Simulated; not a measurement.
# ZrH2 (triplet): wB97M-V, B2PLYP, PBE-QIDH, RPA-PBE over vertical spin and charge gaps, def2-SVP

Aim: run ZrH2 (triplet) with these functionals over vertical spin and charge gaps, and hold them against the top wave-function level at the same points.

Method: def2-SVP, all electrons in the functionals, frozen cores in the correlation of double hybrids and RPA; program: unnamed code, Gaussian basis.

Plan: wB97M-V, B2PLYP, PBE-QIDH, RPA-PBE, at charge 0, triplet; charge 0, singlet; charge 0, quintet; charge 1, doublet; charge 1, quartet (not every functional at every point).

23 further runs of the same task are left out: 9 for a known fault of the program, 6 that didn't finish, 8 set aside as unsound or not needed. Runs told in other sessions of the task aren't counted.

## 1. What is computed

The geometry is a PBE0/def2-TZVP stationary point (not a proven minimum). No spin-orbit coupling is included. Elements past krypton take def2 core potentials.

3 atoms, charge 0, spin multiplicity 3.

Atoms are counted from 1 here; the program's logs count them from 0.

Bond lengths: Zr1–H2 1.963 Å, Zr1–H3 1.963 Å. Angles: H2–Zr1–H3 180.0°.

No dispersion term is added; wB97M-V holds VV10 nonlocal correlation.

The geometry shown and the zero of energy belong to the point charge 0, triplet. The yardstick, FCI, and other wave-function levels (R restricted, U unrestricted, valence and pair active spaces) come from earlier runs.

## 2. wB97M-V, charge 0, triplet

Input file in.yaml:

```yaml
crystal:
  periodic: [false, false, false]
  atoms:
    - {symbol: Zr, position_ang: [0.000000, 0.000000, 0.000000]}
    - {symbol: H, position_ang: [0.000000, 0.000000, -1.963300]}
    - {symbol: H, position_ang: [0.000000, 0.000000, 1.963300]}
basis:
  gaussian: {orbitals: def2-SVP}
magnetization: {spin_polarized: true, initial_magnetization: 2}
hamiltonian: {xc: {name: wB97M-V}}
output: {forces: true, orbitals: {seedname: orbitals}}
```

Command:

```bash
dft run in.yaml --threads 1 --pin off --events-out ev --progress --plain --max-ram 2393MiB
```

What it wrote (excerpt; [...] marks lines left out):

```text
Functional definition: wB97M-V
  name "wB97M-V"
  cite "Mardirossian & Head-Gordon, J. Chem. Phys. 144, 214110 (2016) doi:10.1063/1.4952647"
  cite "Becke, J. Chem. Phys. 107, 8554 (1997) doi:10.1063/1.475007"
  cite "Vydrov & Van Voorhis, J. Chem. Phys. 133, 244103 (2010) doi:10.1063/1.3521275"
  # Of w^i u^j: cxij and so on, Table III.
[...]
  gx(w, u) = 1 - cx + cx01*u + cx10*w
  gss(w, u) = css00 + css04*u^4 + css10*w + css20*w^2 + css43*w^4*u^3
  gos(w, u) = cos00 + cos10*w + (cos20 + cos21*u)*w^2 + (cos60 + cos61*u)*w^6
[...]
      + integral(e_c_pw_mod_opposite_spin*gos(b97_w_opposite, b97_u_opposite)) + vv10(b, c)
436 factors; integrals over basis functions are off by at most 1.5e-3 eV
128 factors; integrals over basis functions are off by at most 7.1e-5 eV
[...]
mean field -1305.60979978 eV, -47.9802751679 hartree, gradient 3.4e-6 eV, S^2 2.001277; 4 other end points of the search recorded, 0 dependent functions left out
[...]
reference -1305.60984972 eV, -47.9802770030 hartree; 8, 6 occupied and 33, 35 virtual orbitals, 436 factors
Total energy: -1305.60984972 eV, -47.9802770030 hartree
Atom 0 at     0.000000     0.000000     0.000000 Å, force     0.000000     0.000000     0.000000 eV/Å
Atom 1 at     0.000000     0.000000    -1.963300 Å, force    -0.000000    -0.000000    -0.005268 eV/Å
Atom 2 at     0.000000     0.000000     1.963300 Å, force     0.000000    -0.000000     0.005268 eV/Å
Dipole moment:    -0.000000     0.000000     0.000000 e Å
```

It took 20 s on 1 thread of Arm Neoverse V1, shared host.

From the report: ⟨S²⟩ of the determinant 2.001 (pure triplet: 2.00).

## 3. wB97M-V, charge 0, singlet

Changes to in.yaml since step 2:

```diff
@@ -8,3 +8,3 @@
   gaussian: {orbitals: def2-SVP}
-magnetization: {spin_polarized: true, initial_magnetization: 2}
+magnetization: {spin_polarized: true, initial_magnetization: 0}
 hamiltonian: {xc: {name: wB97M-V}}
```

The command is unchanged.

What it wrote (excerpt; [...] marks lines left out):

```text
Functional definition: wB97M-V
  name "wB97M-V"
  cite "Mardirossian & Head-Gordon, J. Chem. Phys. 144, 214110 (2016) doi:10.1063/1.4952647"
  cite "Becke, J. Chem. Phys. 107, 8554 (1997) doi:10.1063/1.475007"
  cite "Vydrov & Van Voorhis, J. Chem. Phys. 133, 244103 (2010) doi:10.1063/1.3521275"
  # Of w^i u^j: cxij and so on, Table III.
[...]
  gx(w, u) = 1 - cx + cx01*u + cx10*w
  gss(w, u) = css00 + css04*u^4 + css10*w + css20*w^2 + css43*w^4*u^3
  gos(w, u) = cos00 + cos10*w + (cos20 + cos21*u)*w^2 + (cos60 + cos61*u)*w^6
[...]
      + integral(e_c_pw_mod_opposite_spin*gos(b97_w_opposite, b97_u_opposite)) + vv10(b, c)
436 factors; integrals over basis functions are off by at most 1.5e-3 eV
128 factors; integrals over basis functions are off by at most 7.1e-5 eV
[...]
mean field -1305.48230088 eV, -47.9755896696 hartree, gradient 1.8e-5 eV, S^2 0.933713; 7 other end points of the search recorded, 0 dependent functions left out
[...]
reference -1305.48235132 eV, -47.9755915232 hartree; 7, 7 occupied and 34, 34 virtual orbitals, 436 factors
Total energy: -1305.48235132 eV, -47.9755915232 hartree
Atom 0 at     0.000000     0.000000     0.000000 Å, force     0.000000     0.000000     0.000000 eV/Å
Atom 1 at     0.000000     0.000000    -1.963300 Å, force     0.000000    -0.000000     0.082336 eV/Å
Atom 2 at     0.000000     0.000000     1.963300 Å, force     0.000000    -0.000000    -0.082336 eV/Å
Dipole moment:    -0.000000     0.000000     0.000000 e Å
```

Wall time 17 s (1 thread of Arm Neoverse V1, shared host).

From the report: ⟨S²⟩ of the determinant 0.934 (pure singlet: 0.00). The determinant of wB97M-V (⟨S²⟩ 0.93) is far from a pure spin state, so its energy mixes those of several spin states; that is harmless only where they are near-degenerate.

From charge 0, triplet: +0.127 eV.

## 4. wB97M-V, charge 0, quintet

Changes to in.yaml since step 3:

```diff
@@ -8,3 +8,3 @@
   gaussian: {orbitals: def2-SVP}
-magnetization: {spin_polarized: true, initial_magnetization: 0}
+magnetization: {spin_polarized: true, initial_magnetization: 4}
 hamiltonian: {xc: {name: wB97M-V}}
```

Same command.

What it wrote (excerpt; [...] marks lines left out):

```text
Functional definition: wB97M-V
  name "wB97M-V"
  cite "Mardirossian & Head-Gordon, J. Chem. Phys. 144, 214110 (2016) doi:10.1063/1.4952647"
  cite "Becke, J. Chem. Phys. 107, 8554 (1997) doi:10.1063/1.475007"
  cite "Vydrov & Van Voorhis, J. Chem. Phys. 133, 244103 (2010) doi:10.1063/1.3521275"
  # Of w^i u^j: cxij and so on, Table III.
[...]
  gx(w, u) = 1 - cx + cx01*u + cx10*w
  gss(w, u) = css00 + css04*u^4 + css10*w + css20*w^2 + css43*w^4*u^3
  gos(w, u) = cos00 + cos10*w + (cos20 + cos21*u)*w^2 + (cos60 + cos61*u)*w^6
[...]
      + integral(e_c_pw_mod_opposite_spin*gos(b97_w_opposite, b97_u_opposite)) + vv10(b, c)
436 factors; integrals over basis functions are off by at most 1.5e-3 eV
128 factors; integrals over basis functions are off by at most 7.1e-5 eV
[...]
mean field -1303.05445357 eV, -47.8863679268 hartree, gradient 1.5e-6 eV, S^2 6.012369; 8 other end points of the search recorded, 0 dependent functions left out
[...]
reference -1303.05450506 eV, -47.8863698188 hartree; 9, 5 occupied and 32, 36 virtual orbitals, 436 factors
Total energy: -1303.05450506 eV, -47.8863698188 hartree
Atom 0 at     0.000000     0.000000     0.000000 Å, force     0.000000     0.000000     0.000000 eV/Å
Atom 1 at     0.000000     0.000000    -1.963300 Å, force    -0.000000     0.000000    -0.046611 eV/Å
Atom 2 at     0.000000     0.000000     1.963300 Å, force     0.000000    -0.000000     0.046611 eV/Å
Dipole moment:    -0.000000     0.000000     0.000000 e Å
```

Run time: 35 s. Hardware: 1 thread of Arm Neoverse V1, shared host.

From the report: ⟨S²⟩ of the determinant 6.012 (pure quintet: 6.00).

From charge 0, triplet: +2.555 eV.

## 5. wB97M-V, charge 1, doublet

Changes to in.yaml since step 4:

```diff
@@ -8,4 +8,5 @@
   gaussian: {orbitals: def2-SVP}
-magnetization: {spin_polarized: true, initial_magnetization: 4}
+total_charge: 1
+magnetization: {spin_polarized: true, initial_magnetization: 1}
 hamiltonian: {xc: {name: wB97M-V}}
-output: {forces: true, orbitals: {seedname: orbitals}}
+output: {orbitals: {seedname: orbitals}}
```

The command is unchanged.

What it wrote (excerpt; [...] marks lines left out):

```text
Functional definition: wB97M-V
  name "wB97M-V"
  cite "Mardirossian & Head-Gordon, J. Chem. Phys. 144, 214110 (2016) doi:10.1063/1.4952647"
  cite "Becke, J. Chem. Phys. 107, 8554 (1997) doi:10.1063/1.475007"
  cite "Vydrov & Van Voorhis, J. Chem. Phys. 133, 244103 (2010) doi:10.1063/1.3521275"
  # Of w^i u^j: cxij and so on, Table III.
[...]
  gx(w, u) = 1 - cx + cx01*u + cx10*w
  gss(w, u) = css00 + css04*u^4 + css10*w + css20*w^2 + css43*w^4*u^3
  gos(w, u) = cos00 + cos10*w + (cos20 + cos21*u)*w^2 + (cos60 + cos61*u)*w^6
[...]
      + integral(e_c_pw_mod_opposite_spin*gos(b97_w_opposite, b97_u_opposite)) + vv10(b, c)
423 factors; their error is unknown
128 factors; integrals over basis functions are off by at most 7.1e-5 eV
[...]
mean field -1297.89035011 eV, -47.6965906249 hartree, gradient 1.8e-5 eV, S^2 0.751766; 2 other end points of the search recorded, 0 dependent functions left out
reference -1297.89041840 eV, -47.6965931345 hartree; 7, 6 occupied and 34, 35 virtual orbitals, 423 factors
Total energy: -1297.89041840 eV, -47.6965931345 hartree
```

Wall time 19 s (1 thread of Arm Neoverse V1, shared host).

From the report: ⟨S²⟩ of the determinant 0.752 (pure doublet: 0.75).

From charge 0, triplet: +7.719 eV.

## 6. wB97M-V, charge 1, quartet

Changes to in.yaml since step 5:

```diff
@@ -9,4 +9,4 @@
 total_charge: 1
-magnetization: {spin_polarized: true, initial_magnetization: 1}
+magnetization: {spin_polarized: true, initial_magnetization: 3}
 hamiltonian: {xc: {name: wB97M-V}}
-output: {orbitals: {seedname: orbitals}}
+output: {forces: true, orbitals: {seedname: orbitals}}
```

The command is unchanged.

What it wrote (excerpt; [...] marks lines left out):

```text
Functional definition: wB97M-V
  name "wB97M-V"
  cite "Mardirossian & Head-Gordon, J. Chem. Phys. 144, 214110 (2016) doi:10.1063/1.4952647"
  cite "Becke, J. Chem. Phys. 107, 8554 (1997) doi:10.1063/1.475007"
  cite "Vydrov & Van Voorhis, J. Chem. Phys. 133, 244103 (2010) doi:10.1063/1.3521275"
  # Of w^i u^j: cxij and so on, Table III.
[...]
  gx(w, u) = 1 - cx + cx01*u + cx10*w
  gss(w, u) = css00 + css04*u^4 + css10*w + css20*w^2 + css43*w^4*u^3
  gos(w, u) = cos00 + cos10*w + (cos20 + cos21*u)*w^2 + (cos60 + cos61*u)*w^6
[...]
      + integral(e_c_pw_mod_opposite_spin*gos(b97_w_opposite, b97_u_opposite)) + vv10(b, c)
436 factors; integrals over basis functions are off by at most 1.5e-3 eV
128 factors; integrals over basis functions are off by at most 7.1e-5 eV
[...]
mean field -1296.80106813 eV, -47.6565602504 hartree, gradient 1.5e-7 eV, S^2 3.767606; 7 other end points of the search recorded, 0 dependent functions left out
[...]
reference -1296.80112490 eV, -47.6565623367 hartree; 8, 5 occupied and 33, 36 virtual orbitals, 436 factors
Total energy: -1296.80112490 eV, -47.6565623367 hartree
Atom 0 at     0.000000     0.000000     0.000000 Å, force    -0.000000     0.000000     0.000000 eV/Å
Atom 1 at     0.000000     0.000000    -1.963300 Å, force     0.000000     0.000000     0.040104 eV/Å
Atom 2 at     0.000000     0.000000     1.963300 Å, force     0.000000    -0.000000    -0.040104 eV/Å
Dipole moment:    -0.000000    -0.000000    -0.000000 e Å
```

Run time: 44 s. Hardware: 1 thread of Arm Neoverse V1, shared host.

From the report: ⟨S²⟩ of the determinant 3.768 (pure quartet: 3.75).

From charge 0, triplet: +8.809 eV.

## 7. B2PLYP, charge 0, triplet

Input file in.yaml:

```yaml
crystal:
  periodic: [false, false, false]
  atoms:
    - {symbol: Zr, position_ang: [0.000000, 0.000000, 0.000000]}
    - {symbol: H, position_ang: [0.000000, 0.000000, -1.963300]}
    - {symbol: H, position_ang: [0.000000, 0.000000, 1.963300]}
basis:
  gaussian: {orbitals: def2-SVP}
magnetization: {spin_polarized: true, initial_magnetization: 2}
hamiltonian: {xc: {name: B2PLYP}}
correlation: {electrons: outside_noble_gas}
```

The command is unchanged.

What it wrote (excerpt; [...] marks lines left out):

```text
Functional definition: B2PLYP
  name "B2PLYP"
  cite "Grimme, J. Chem. Phys. 124, 034108 (2006) doi:10.1063/1.2148954"
  cite "Becke, Phys. Rev. A 38, 3098 (1988) doi:10.1103/PhysRevA.38.3098"
  cite "Lee, Yang & Parr, Phys. Rev. B 37, 785 (1988) doi:10.1103/PhysRevB.37.785"
[...]
436 factors; integrals over basis functions are off by at most 1.5e-3 eV
[...]
mean field -1303.22984463 eV, -47.8928134292 hartree, gradient 1.9e-6 eV, S^2 2.003654; 9 other end points of the search recorded, 0 dependent functions left out
4 core orbitals not correlated: weight in the atoms' cores, before any rotation towards them, 0.999 or more for the frozen orbitals, at most 0.000 for the correlated occupied ones
reference -1303.22997691 eV, -47.8928182905 hartree; 4, 2 occupied and 33, 35 virtual orbitals, 436 factors
second order -1.97087186 eV of doubles, -0.00000000 eV of singles
Total energy: -1303.76211231 eV, -47.9123739058 hartree
```

Run time: 8.5 s. Hardware: 1 thread of Arm Neoverse V1, shared host.

From the report: ⟨S²⟩ of the determinant 2.004 (pure triplet: 2.00).

## 8. B2PLYP, charge 0, singlet

Changes to in.yaml since step 7:

```diff
@@ -8,3 +8,3 @@
   gaussian: {orbitals: def2-SVP}
-magnetization: {spin_polarized: true, initial_magnetization: 2}
+magnetization: {spin_polarized: true, initial_magnetization: 0}
 hamiltonian: {xc: {name: B2PLYP}}
```

Same command.

What it wrote (excerpt; [...] marks lines left out):

```text
Functional definition: B2PLYP
  name "B2PLYP"
  cite "Grimme, J. Chem. Phys. 124, 034108 (2006) doi:10.1063/1.2148954"
  cite "Becke, Phys. Rev. A 38, 3098 (1988) doi:10.1103/PhysRevA.38.3098"
  cite "Lee, Yang & Parr, Phys. Rev. B 37, 785 (1988) doi:10.1103/PhysRevB.37.785"
[...]
436 factors; integrals over basis functions are off by at most 1.5e-3 eV
[...]
mean field -1303.01004955 eV, -47.8847361091 hartree, gradient 1.2e-6 eV, S^2 0.991132; 11 other end points of the search recorded, 0 dependent functions left out
4 core orbitals not correlated: weight in the atoms' cores, before any rotation towards them, 0.999 or more for the frozen orbitals, at most 0.000 for the correlated occupied ones
reference -1303.01018209 eV, -47.8847409798 hartree; 3, 3 occupied and 34, 34 virtual orbitals, 436 factors
second order -2.08479590 eV of doubles, -0.00000000 eV of singles
Total energy: -1303.57307698 eV, -47.9054269856 hartree
```

It took 6 s on 1 thread of Arm Neoverse V1, shared host.

From the report: ⟨S²⟩ of the determinant 0.991 (pure singlet: 0.00). The determinant of B2PLYP (⟨S²⟩ 0.99) is far from a pure spin state, so its energy mixes those of several spin states; that is harmless only where they are near-degenerate.

From charge 0, triplet: +0.189 eV.

## 9. B2PLYP, charge 0, quintet

Changes to in.yaml since step 8:

```diff
@@ -8,3 +8,3 @@
   gaussian: {orbitals: def2-SVP}
-magnetization: {spin_polarized: true, initial_magnetization: 0}
+magnetization: {spin_polarized: true, initial_magnetization: 4}
 hamiltonian: {xc: {name: B2PLYP}}
```

Launched as before.

What it wrote (excerpt; [...] marks lines left out):

```text
Functional definition: B2PLYP
  name "B2PLYP"
  cite "Grimme, J. Chem. Phys. 124, 034108 (2006) doi:10.1063/1.2148954"
  cite "Becke, Phys. Rev. A 38, 3098 (1988) doi:10.1103/PhysRevA.38.3098"
  cite "Lee, Yang & Parr, Phys. Rev. B 37, 785 (1988) doi:10.1103/PhysRevB.37.785"
[...]
436 factors; integrals over basis functions are off by at most 1.5e-3 eV
[...]
mean field -1300.80371376 eV, -47.8036547641 hartree, gradient 6.3e-6 eV, S^2 6.019874; 8 other end points of the search recorded, 0 dependent functions left out
4 core orbitals not correlated: weight in the atoms' cores, before any rotation towards them, 0.998 or more for the frozen orbitals, at most 0.001 for the correlated occupied ones
reference -1300.80385020 eV, -47.8036597783 hartree; 5, 1 occupied and 32, 36 virtual orbitals, 436 factors
second order -2.15466359 eV of doubles, -0.00000000 eV of singles
Total energy: -1301.38560937 eV, -47.8250390335 hartree
```

It took 7 s on 1 thread of Arm Neoverse V1, shared host.

From the report: ⟨S²⟩ of the determinant 6.020 (pure quintet: 6.00).

From charge 0, triplet: +2.377 eV.

## 10. B2PLYP, charge 1, doublet

Changes to in.yaml since step 9:

```diff
@@ -8,3 +8,4 @@
   gaussian: {orbitals: def2-SVP}
-magnetization: {spin_polarized: true, initial_magnetization: 4}
+total_charge: 1
+magnetization: {spin_polarized: true, initial_magnetization: 1}
 hamiltonian: {xc: {name: B2PLYP}}
```

Launched as before.

What it wrote (excerpt; [...] marks lines left out):

```text
Functional definition: B2PLYP
  name "B2PLYP"
  cite "Grimme, J. Chem. Phys. 124, 034108 (2006) doi:10.1063/1.2148954"
  cite "Becke, Phys. Rev. A 38, 3098 (1988) doi:10.1103/PhysRevA.38.3098"
  cite "Lee, Yang & Parr, Phys. Rev. B 37, 785 (1988) doi:10.1103/PhysRevB.37.785"
[...]
436 factors; integrals over basis functions are off by at most 1.5e-3 eV
[...]
mean field -1295.54762140 eV, -47.6104969326 hartree, gradient 8.4e-7 eV, S^2 0.752209; 8 other end points of the search recorded, 0 dependent functions left out
4 core orbitals not correlated: weight in the atoms' cores, before any rotation towards them, 1.000 or more for the frozen orbitals, at most 0.000 for the correlated occupied ones
reference -1295.54778305 eV, -47.6105028734 hartree; 3, 2 occupied and 34, 35 virtual orbitals, 436 factors
second order -1.72178096 eV of doubles, -0.00000000 eV of singles
Total energy: -1296.01266391 eV, -47.6275869298 hartree
```

Wall time 6 s (1 thread of Arm Neoverse V1, shared host).

From the report: ⟨S²⟩ of the determinant 0.752 (pure doublet: 0.75).

From charge 0, triplet: +7.749 eV.

## 11. B2PLYP, charge 1, quartet

Changes to in.yaml since step 10:

```diff
@@ -9,3 +9,3 @@
 total_charge: 1
-magnetization: {spin_polarized: true, initial_magnetization: 1}
+magnetization: {spin_polarized: true, initial_magnetization: 3}
 hamiltonian: {xc: {name: B2PLYP}}
```

The command is unchanged.

What it wrote (excerpt; [...] marks lines left out):

```text
Functional definition: B2PLYP
  name "B2PLYP"
  cite "Grimme, J. Chem. Phys. 124, 034108 (2006) doi:10.1063/1.2148954"
  cite "Becke, Phys. Rev. A 38, 3098 (1988) doi:10.1103/PhysRevA.38.3098"
  cite "Lee, Yang & Parr, Phys. Rev. B 37, 785 (1988) doi:10.1103/PhysRevB.37.785"
[...]
436 factors; integrals over basis functions are off by at most 1.5e-3 eV
[...]
mean field -1294.66856663 eV, -47.5781922659 hartree, gradient 2.2e-7 eV, S^2 3.777960; 9 other end points of the search recorded, 0 dependent functions left out
4 core orbitals not correlated: weight in the atoms' cores, before any rotation towards them, 0.999 or more for the frozen orbitals, at most 0.001 for the correlated occupied ones
reference -1294.66870121 eV, -47.5781972116 hartree; 4, 1 occupied and 33, 36 virtual orbitals, 436 factors
second order -1.63014979 eV of doubles, -0.00000000 eV of singles
Total energy: -1295.10884166 eV, -47.5943720746 hartree
```

Run time: 33 s. Hardware: 1 thread of Arm Neoverse V1, shared host.

From the report: ⟨S²⟩ of the determinant 3.778 (pure quartet: 3.75).

From charge 0, triplet: +8.653 eV.

## 12. PBE-QIDH, charge 0, triplet

Changes to in.yaml since step 11:

```diff
@@ -8,5 +8,4 @@
   gaussian: {orbitals: def2-SVP}
-total_charge: 1
-magnetization: {spin_polarized: true, initial_magnetization: 3}
-hamiltonian: {xc: {name: B2PLYP}}
+magnetization: {spin_polarized: true, initial_magnetization: 2}
+hamiltonian: {xc: {name: PBE-QIDH}}
 correlation: {electrons: outside_noble_gas}
```

The command is unchanged.

What it wrote (excerpt; [...] marks lines left out):

```text
Functional definition: PBE-QIDH
  name "PBE-QIDH"
  cite "Brémond, Sancho-García, Pérez-Jiménez & Adamo, J. Chem. Phys. 141, 031101 (2014) doi:10.1063/1.4890314"
  cite "Perdew, Burke & Ernzerhof, Phys. Rev. Lett. 77, 3865 (1996) doi:10.1103/PhysRevLett.77.3865"
[...]
436 factors; integrals over basis functions are off by at most 1.5e-3 eV
[...]
mean field -1303.23356483 eV, -47.8929501442 hartree, gradient 8.7e-7 eV, S^2 2.005613; 9 other end points of the search recorded, 0 dependent functions left out
4 core orbitals not correlated: weight in the atoms' cores, before any rotation towards them, 0.999 or more for the frozen orbitals, at most 0.001 for the correlated occupied ones
reference -1303.23357989 eV, -47.8929506977 hartree; 4, 2 occupied and 33, 35 virtual orbitals, 436 factors
second order -1.79530655 eV of doubles, -0.00000000 eV of singles
Total energy: -1303.83201541 eV, -47.9149427973 hartree
```

Wall time 8.5 s (1 thread of Arm Neoverse V1, shared host).

From the report: ⟨S²⟩ of the determinant 2.006 (pure triplet: 2.00).

## 13. PBE-QIDH, charge 1, quartet

Changes to in.yaml since step 12:

```diff
@@ -8,3 +8,4 @@
   gaussian: {orbitals: def2-SVP}
-magnetization: {spin_polarized: true, initial_magnetization: 2}
+total_charge: 1
+magnetization: {spin_polarized: true, initial_magnetization: 3}
 hamiltonian: {xc: {name: PBE-QIDH}}
```

Same command.

What it wrote (excerpt; [...] marks lines left out):

```text
Functional definition: PBE-QIDH
  name "PBE-QIDH"
  cite "Brémond, Sancho-García, Pérez-Jiménez & Adamo, J. Chem. Phys. 141, 031101 (2014) doi:10.1063/1.4890314"
  cite "Perdew, Burke & Ernzerhof, Phys. Rev. Lett. 77, 3865 (1996) doi:10.1103/PhysRevLett.77.3865"
[...]
436 factors; integrals over basis functions are off by at most 1.5e-3 eV
[...]
mean field -1294.65150599 eV, -47.5775652987 hartree, gradient 3.4e-6 eV, S^2 3.785853; 8 other end points of the search recorded, 0 dependent functions left out
4 core orbitals not correlated: weight in the atoms' cores, before any rotation towards them, 0.998 or more for the frozen orbitals, at most 0.001 for the correlated occupied ones
reference -1294.65151792 eV, -47.5775657374 hartree; 4, 1 occupied and 33, 36 virtual orbitals, 436 factors
second order -1.47313886 eV of doubles, -0.00000000 eV of singles
Total energy: -1295.14256421 eV, -47.5956113556 hartree
```

Wall time 9.5 s (1 thread of Arm Neoverse V1, shared host).

From the report: ⟨S²⟩ of the determinant 3.786 (pure quartet: 3.75).

From charge 0, triplet: +8.689 eV.

(Part 1 of 2 ends here.)
